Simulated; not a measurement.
# SbAs: single points about a listed cell, part 2 of 2

How do energy, forces, pressure and gap of SbAs change under further strains and shifts, distortions that keep the symmetry, other functionals? Each case is one self-consistent run.

DFT PBE, scalar-relativistic, plane waves, PAW. Earlier steps stand in the parts before.

### Step 6. A distortion that keeps the symmetry

What differs from the listed cell: strain xx, yy, zz, yz, xz, xy = -5.4, -5.4, +3.6, +0.0, +0.0, +0.0 %.

input.yaml

```yaml
crystal:
  lattice:
    - [1.9039195296, 1.0992284529, 3.7421210169]
    - [-1.9039195296, 1.0992284529, 3.7421210169]
    - [0.0, -2.1984569059, 3.7421210169]
  atoms:
    - { symbol: Sb, position: [0.5, 0.5, 0.5] }
    - { symbol: As, position: [0.0, 0.0, 0.0] }
basis:
  ecutwfc: 420
kpoints:
  mp_grid: { grid: [12, 12, 12] }
hamiltonian:
  xc: pbe
scf:
  occupations: { method: gaussian, width: 0.1 }
output:
  forces: true
  stress: true
  eigenvalues: true
```

On the command line:

```sh
dft run input.yaml --threads 1 --pin off --max-ram 1331MiB --backend cpu --events-out ev --progress --plain --runs-dir out
```

Output, cut to the lines that bear on the results:

```text
Warning: RAYON_NUM_THREADS=1 ignored (pool sized by the plan → 1); use --threads N
[...]
Pseudopotentials: kind: paw
Pseudopotential: Sb, paw, valence charge 15, recommended cutoff 420 eV (normal), Sb.paw
Pseudopotential: As, paw, valence charge 15, recommended cutoff 420 eV (normal), As.paw
Functional definition: PBE
[...]
Crystal: 2 atoms, lattice volume = 46.990 Å³
Basis set: ecut = 420 eV, 931 PW (Γ), exchange–correlation on 60×60×60 points (8 copies of the dense FFT grid, shifted against one another)
Bands: 19, of which v1, the nominal top of the filled ones, is band 15 counted from 1 (14 counted from 0)
Symmetry: 12 space group operations
Space group: R-3m (ITA 166), of the structure as read, at distance tolerance 3.6e-5 Å
k-points: 189 of 1728
[...]
SCF iter   1: F=—  HF=-11340.348121 eV  |F-HF|=—  |Δ(HF+E_count)|=         —  Δρ=1.17e-3  dr2=8.74e-4  ethr=1.77e-3  ⟨swp⟩=5.5  Hψ=17210  notcnv=0
[...]
SCF iter   6: F=-11340.347259 eV  HF=-11340.347259 eV  |F-HF|=5.75e-8  |Δ(HF+E_count)|=   4.74e-8  Δρ=1.59e-5  dr2=9.98e-8  ethr=3.33e-10  ⟨swp⟩=6.1  Hψ=17451  notcnv=0
[...]
SCF converged after 6 iterations
Free energy (F): -11340.347259 eV
[...]
E sigma→0 (E₀):  -11340.344555 eV
Entropy (-TS):   -0.005409 eV (-2.704 meV/atom)
Fermi energy:    11.479797 eV
[...]
--- Forces (eV/Å), atoms counted from 1 ---
  atom   1  Sb     0.00000000    -0.00000000     0.00000000
  atom   2  As     0.00000000     0.00000000     0.00000000
[...]
--- Stress (GPa, compression-positive) ---
        6.295331      -0.000000       0.000000
       -0.000000       6.295331       0.000000
       -0.000000       0.000000      -1.222068
  P = ⅓ Tr σ = 3.7895 GPa (37.895 kbar)
--- Band table (eV; the first three rows and the last of 189) ---
  k-point 0: bands = ["-24.2354", "-24.2263", "-24.2263", "-24.1898", "-24.1898", "-17.7945", "-17.7850", "-17.7850", "-17.7813", "-17.7813", "-2.4140", "6.4031", "8.0883", "10.6763", "10.6763", "15.3739", "15.3739", "16.0123", "16.2094"]
[...]
```

Run time: 6.3 s. Hardware: 1 thread of an x86-64 CPU, shared host; peak memory 0.49 GiB.

### Step 7. Changed: pseudopotentials.kind nc, pseudopotentials.accuracy standard, mixing.algorithm msr1, mixing.beta 0.05

Changes to input.yaml since step 6:

```diff
@@ -14,7 +14,9 @@
   xc: pbe
+  pseudopotentials: { kind: nc, accuracy: standard }
 scf:
   occupations: { method: gaussian, width: 0.1 }
+  mixing: { algorithm: msr1, beta: 0.05 }
 output:
   forces: true
+  eigenvalues: true
   stress: true
-  eigenvalues: true
```

On the command line:

```sh
dft run input.yaml --threads 1 --pin off --max-ram 1331MiB --backend cpu --events-out ev --progress --plain --runs-dir out
```

Output, cut to the lines that bear on the results:

```text
Warning: basis.ecutwfc = 420 eV is below the records' recommended 1142.878222 eV, and the density's cutoff is lower with it unless basis.ecutrho_ratio is high enough to keep the records' density cutoff: compare with a run at a higher cutoff
Warning: RAYON_NUM_THREADS=1 ignored (pool sized by the plan → 1); use --threads N
[...]
Pseudopotentials: kind: nc
Pseudopotential: Sb, nc, valence charge 15, recommended cutoff 1088.45545 eV (normal), Sb.nc.paw (PseudoDojo's, or run here from an input of PseudoDojo's; its table is named by hamiltonian.pseudopotentials.accuracy)
Pseudopotential: As, nc, valence charge 15, recommended cutoff 1142.878222 eV (normal), As.nc.paw (PseudoDojo's, or run here from an input of PseudoDojo's; its table is named by hamiltonian.pseudopotentials.accuracy)
[... 1 set-up line as earlier in the session ...]
[...]
Crystal: 2 atoms, lattice volume = 46.990 Å³
Basis set: ecut = 420 eV, 931 PW (Γ), exchange–correlation on 60×60×60 points (8 copies of the dense FFT grid, shifted against one another)
[...]
k-points: 189 of 1728
[...]
SCF iter   1: F=—  HF=-5144.594910 eV  |F-HF|=—  |Δ(HF+E_count)|=         —  Δρ=7.57e-1  dr2=6.84e1  ethr=3.10e-3  ⟨swp⟩=4.9  Hψ=18770  notcnv=0
[...]
SCF iter   9: F=-5105.332824 eV  HF=-5105.332824 eV  |F-HF|=2.71e-9  |Δ(HF+E_count)|=   1.70e-7  Δρ=3.67e-6  dr2=4.13e-9  ethr=3.33e-10  ⟨swp⟩=6.2  Hψ=15904  notcnv=0
[...]
SCF converged after 9 iterations
Free energy (F): -5105.332824 eV
[...]
E sigma→0 (E₀):  -5105.330717 eV
Entropy (-TS):   -0.004214 eV (-2.107 meV/atom)
Fermi energy:    11.871048 eV
[...]
--- Forces (eV/Å), atoms counted from 1 ---
  atom   1  Sb     0.00000000     0.00000000    -0.00000000
  atom   2  As     0.00000000     0.00000000     0.00000000
[...]
--- Stress (GPa, compression-positive) ---
        1.883169       0.000000       0.000000
        0.000000       1.883169       0.000000
        0.000000       0.000000      -6.467551
  P = ⅓ Tr σ = -0.9004 GPa (-9.004 kbar)
--- Band table (eV; the first three rows and the last of 189) ---
  k-point 0: bands = ["-21.7474", "-21.7474", "-21.3433", "-21.3433", "-20.6270", "-17.1251", "-17.1251", "-16.9262", "-16.9262", "-16.5888", "-2.3889", "5.4742", "8.5984", "11.0107", "11.0107", "15.5735", "15.5735", "16.3810", "17.7993"]
[...]
```

It took 6 s on 1 thread of an x86-64 CPU, shared host; peak memory 0.41 GiB.

```
    run     ending   energy change  pressure (GPa)  gap (eV)  force (eV/Å)  cycles   time
 step 6  converged               -             3.8      0.00          0.00       6  6.3 s
variant  converged  not comparable            -0.9      0.00          0.00       9    6 s
```

After a change of potentials the difference of the totals has no physical meaning; the pressure goes from 3.8 to -0.9 GPa. The cutoff is far under what these potentials recommend, so these values carry a basis error that can be large.

### Step 8. A distortion that keeps the symmetry

The change: strain xx, yy, zz, yz, xz, xy = +7.4, +7.4, -1.6, +0.0, +0.0, +0.0 %.

Changes to input.yaml since step 6:

```diff
@@ -2,5 +2,5 @@
   lattice:
-    - [1.9039195296, 1.0992284529, 3.7421210169]
-    - [-1.9039195296, 1.0992284529, 3.7421210169]
-    - [0.0, -2.1984569059, 3.7421210169]
+    - [2.1609878141, 1.2476468961, 3.5532684045]
+    - [-2.1609878141, 1.2476468961, 3.5532684045]
+    - [0.0, -2.4952937924, 3.5532684045]
   atoms:
```

On the command line:

```sh
dft run input.yaml --threads 1 --pin off --max-ram 1331MiB --backend cpu --events-out ev --progress --plain --runs-dir out
```

Output, cut to the lines that bear on the results:

```text
Warning: RAYON_NUM_THREADS=1 ignored (pool sized by the plan → 1); use --threads N
[...]
[... 4 set-up lines as earlier in the session ...]
[...]
Crystal: 2 atoms, lattice volume = 57.481 Å³
Basis set: ecut = 420 eV, 1139 PW (Γ), exchange–correlation on 60×60×60 points (8 copies of the dense FFT grid, shifted against one another)
Bands: 19, of which v1, the nominal top of the filled ones, is band 15 counted from 1 (14 counted from 0)
[... 1 set-up line as earlier in the session ...]
Space group: R-3m (ITA 166), of the structure as read, at distance tolerance 3.9e-5 Å
k-points: 189 of 1728
[...]
SCF iter   1: F=—  HF=-11340.338940 eV  |F-HF|=—  |Δ(HF+E_count)|=         —  Δρ=8.48e-4  dr2=4.69e-4  ethr=1.77e-3  ⟨swp⟩=5.9  Hψ=17454  notcnv=0
[...]
SCF iter   6: F=-11340.337822 eV  HF=-11340.337822 eV  |F-HF|=7.19e-9  |Δ(HF+E_count)|=   1.38e-7  Δρ=4.33e-6  dr2=7.99e-9  ethr=3.33e-10  ⟨swp⟩=6.1  Hψ=17662  notcnv=0
[...]
SCF converged after 6 iterations
Free energy (F): -11340.337822 eV
[...]
E sigma→0 (E₀):  -11340.335660 eV
Entropy (-TS):   -0.004325 eV (-2.163 meV/atom)
Fermi energy:    8.464430 eV
[...]
--- Forces (eV/Å), atoms counted from 1 ---
  atom   1  Sb    -0.00000000     0.00000000     0.00000000
  atom   2  As     0.00000000    -0.00000000    -0.00000000
[...]
--- Stress (GPa, compression-positive) ---
       -6.629248       0.000000      -0.000000
        0.000000      -6.629248       0.000000
       -0.000000       0.000000      -6.901320
  P = ⅓ Tr σ = -6.7199 GPa (-67.199 kbar)
--- Band table (eV; the first three rows and the last of 189) ---
  k-point 0: bands = ["-27.1026", "-27.1026", "-27.1015", "-27.1001", "-27.1001", "-20.7471", "-20.7468", "-20.7468", "-20.7425", "-20.7425", "-3.9959", "2.7199", "6.9522", "7.0233", "7.0233", "11.6799", "11.6799", "11.7112", "14.0037"]
[...]
```

Run time: 7.2 s. Hardware: 1 thread of an x86-64 CPU, shared host; peak memory 0.48 GiB.

### Step 9. A distortion that keeps the symmetry

Against the listed cell: strain xx, yy, zz, yz, xz, xy = +3.8, +3.8, +5.3, +0.0, +0.0, +0.0 %.

Changes to input.yaml since step 8:

```diff
@@ -2,5 +2,5 @@
   lattice:
-    - [2.1609878141, 1.2476468961, 3.5532684045]
-    - [-2.1609878141, 1.2476468961, 3.5532684045]
-    - [0.0, -2.4952937924, 3.5532684045]
+    - [2.0900384167, 1.2066842425, 3.805228422]
+    - [-2.0900384167, 1.2066842425, 3.805228422]
+    - [0.0, -2.4133684851, 3.805228422]
   atoms:
```

On the command line:

```sh
dft run input.yaml --threads 1 --pin off --max-ram 1331MiB --backend cpu --events-out ev --progress --plain --runs-dir out
```

Output, cut to the lines that bear on the results:

```text
Warning: RAYON_NUM_THREADS=1 ignored (pool sized by the plan → 1); use --threads N
[...]
[... 4 set-up lines as earlier in the session ...]
[...]
Crystal: 2 atoms, lattice volume = 57.581 Å³
Basis set: ecut = 420 eV, 1129 PW (Γ), exchange–correlation on 64×64×64 points (8 copies of the dense FFT grid, shifted against one another)
Bands: 19, of which v1, the nominal top of the filled ones, is band 15 counted from 1 (14 counted from 0)
[... 2 set-up lines as earlier in the session ...]
k-points: 189 of 1728
[...]
SCF iter   1: F=—  HF=-11340.276672 eV  |F-HF|=—  |Δ(HF+E_count)|=         —  Δρ=6.63e-4  dr2=1.46e-4  ethr=1.77e-3  ⟨swp⟩=5.7  Hψ=17353  notcnv=0
[...]
SCF iter   6: F=-11340.275623 eV  HF=-11340.275623 eV  |F-HF|=2.96e-8  |Δ(HF+E_count)|=   5.08e-8  Δρ=6.05e-6  dr2=2.57e-8  ethr=3.33e-10  ⟨swp⟩=6.0  Hψ=17012  notcnv=0
[...]
SCF converged after 6 iterations
Free energy (F): -11340.275623 eV
[...]
E sigma→0 (E₀):  -11340.273070 eV
Entropy (-TS):   -0.005106 eV (-2.553 meV/atom)
Fermi energy:    8.390999 eV
[...]
--- Forces (eV/Å), atoms counted from 1 ---
  atom   1  Sb     0.00000000     0.00000000     0.00000000
  atom   2  As     0.00000000     0.00000000    -0.00000000
[...]
--- Stress (GPa, compression-positive) ---
       -5.519234       0.000000      -0.000000
       -0.000000      -5.519234       0.000000
       -0.000000       0.000000      -9.937155
  P = ⅓ Tr σ = -6.9919 GPa (-69.919 kbar)
--- Band table (eV; the first three rows and the last of 189) ---
  k-point 0: bands = ["-27.1663", "-27.1606", "-27.1606", "-27.1406", "-27.1406", "-20.7683", "-20.7639", "-20.7639", "-20.7609", "-20.7609", "-3.9974", "2.5700", "6.2203", "7.4008", "7.4008", "11.5448", "11.5448", "12.0317", "13.3507"]
[...]
```

Wall time 5.5 s (1 thread of an x86-64 CPU, shared host); peak memory 0.49 GiB.

### Step 10. Results

The summary covers parts 1 to 2.

```
step                                  case  energy (meV/atom)  pressure (GPa)  largest force (eV/Å)  gap on the mesh (eV)
   2   functional and cell changed: r2SCAN                n/a            -0.1                  0.00                  0.00
   4       a change within the space group               +0.0            -3.7                  0.00                  0.00
   6  a distortion that keeps the symmetry              +60.5             3.8                  0.00                  0.00
   8  a distortion that keeps the symmetry              +64.9            -6.7                  0.00                  0.00
   9  a distortion that keeps the symmetry              +96.2            -7.0                  0.00                  0.00
```

Energies are counted from step 4, with the smearing taken to zero. Other atoms or functionals have another zero of energy (n/a). A gap of 0.00 means none on the mesh at this level.

What this shows: The distorted cells of the listed formula and level show no gap on the mesh. The runs treat Sb without spin-orbit coupling.
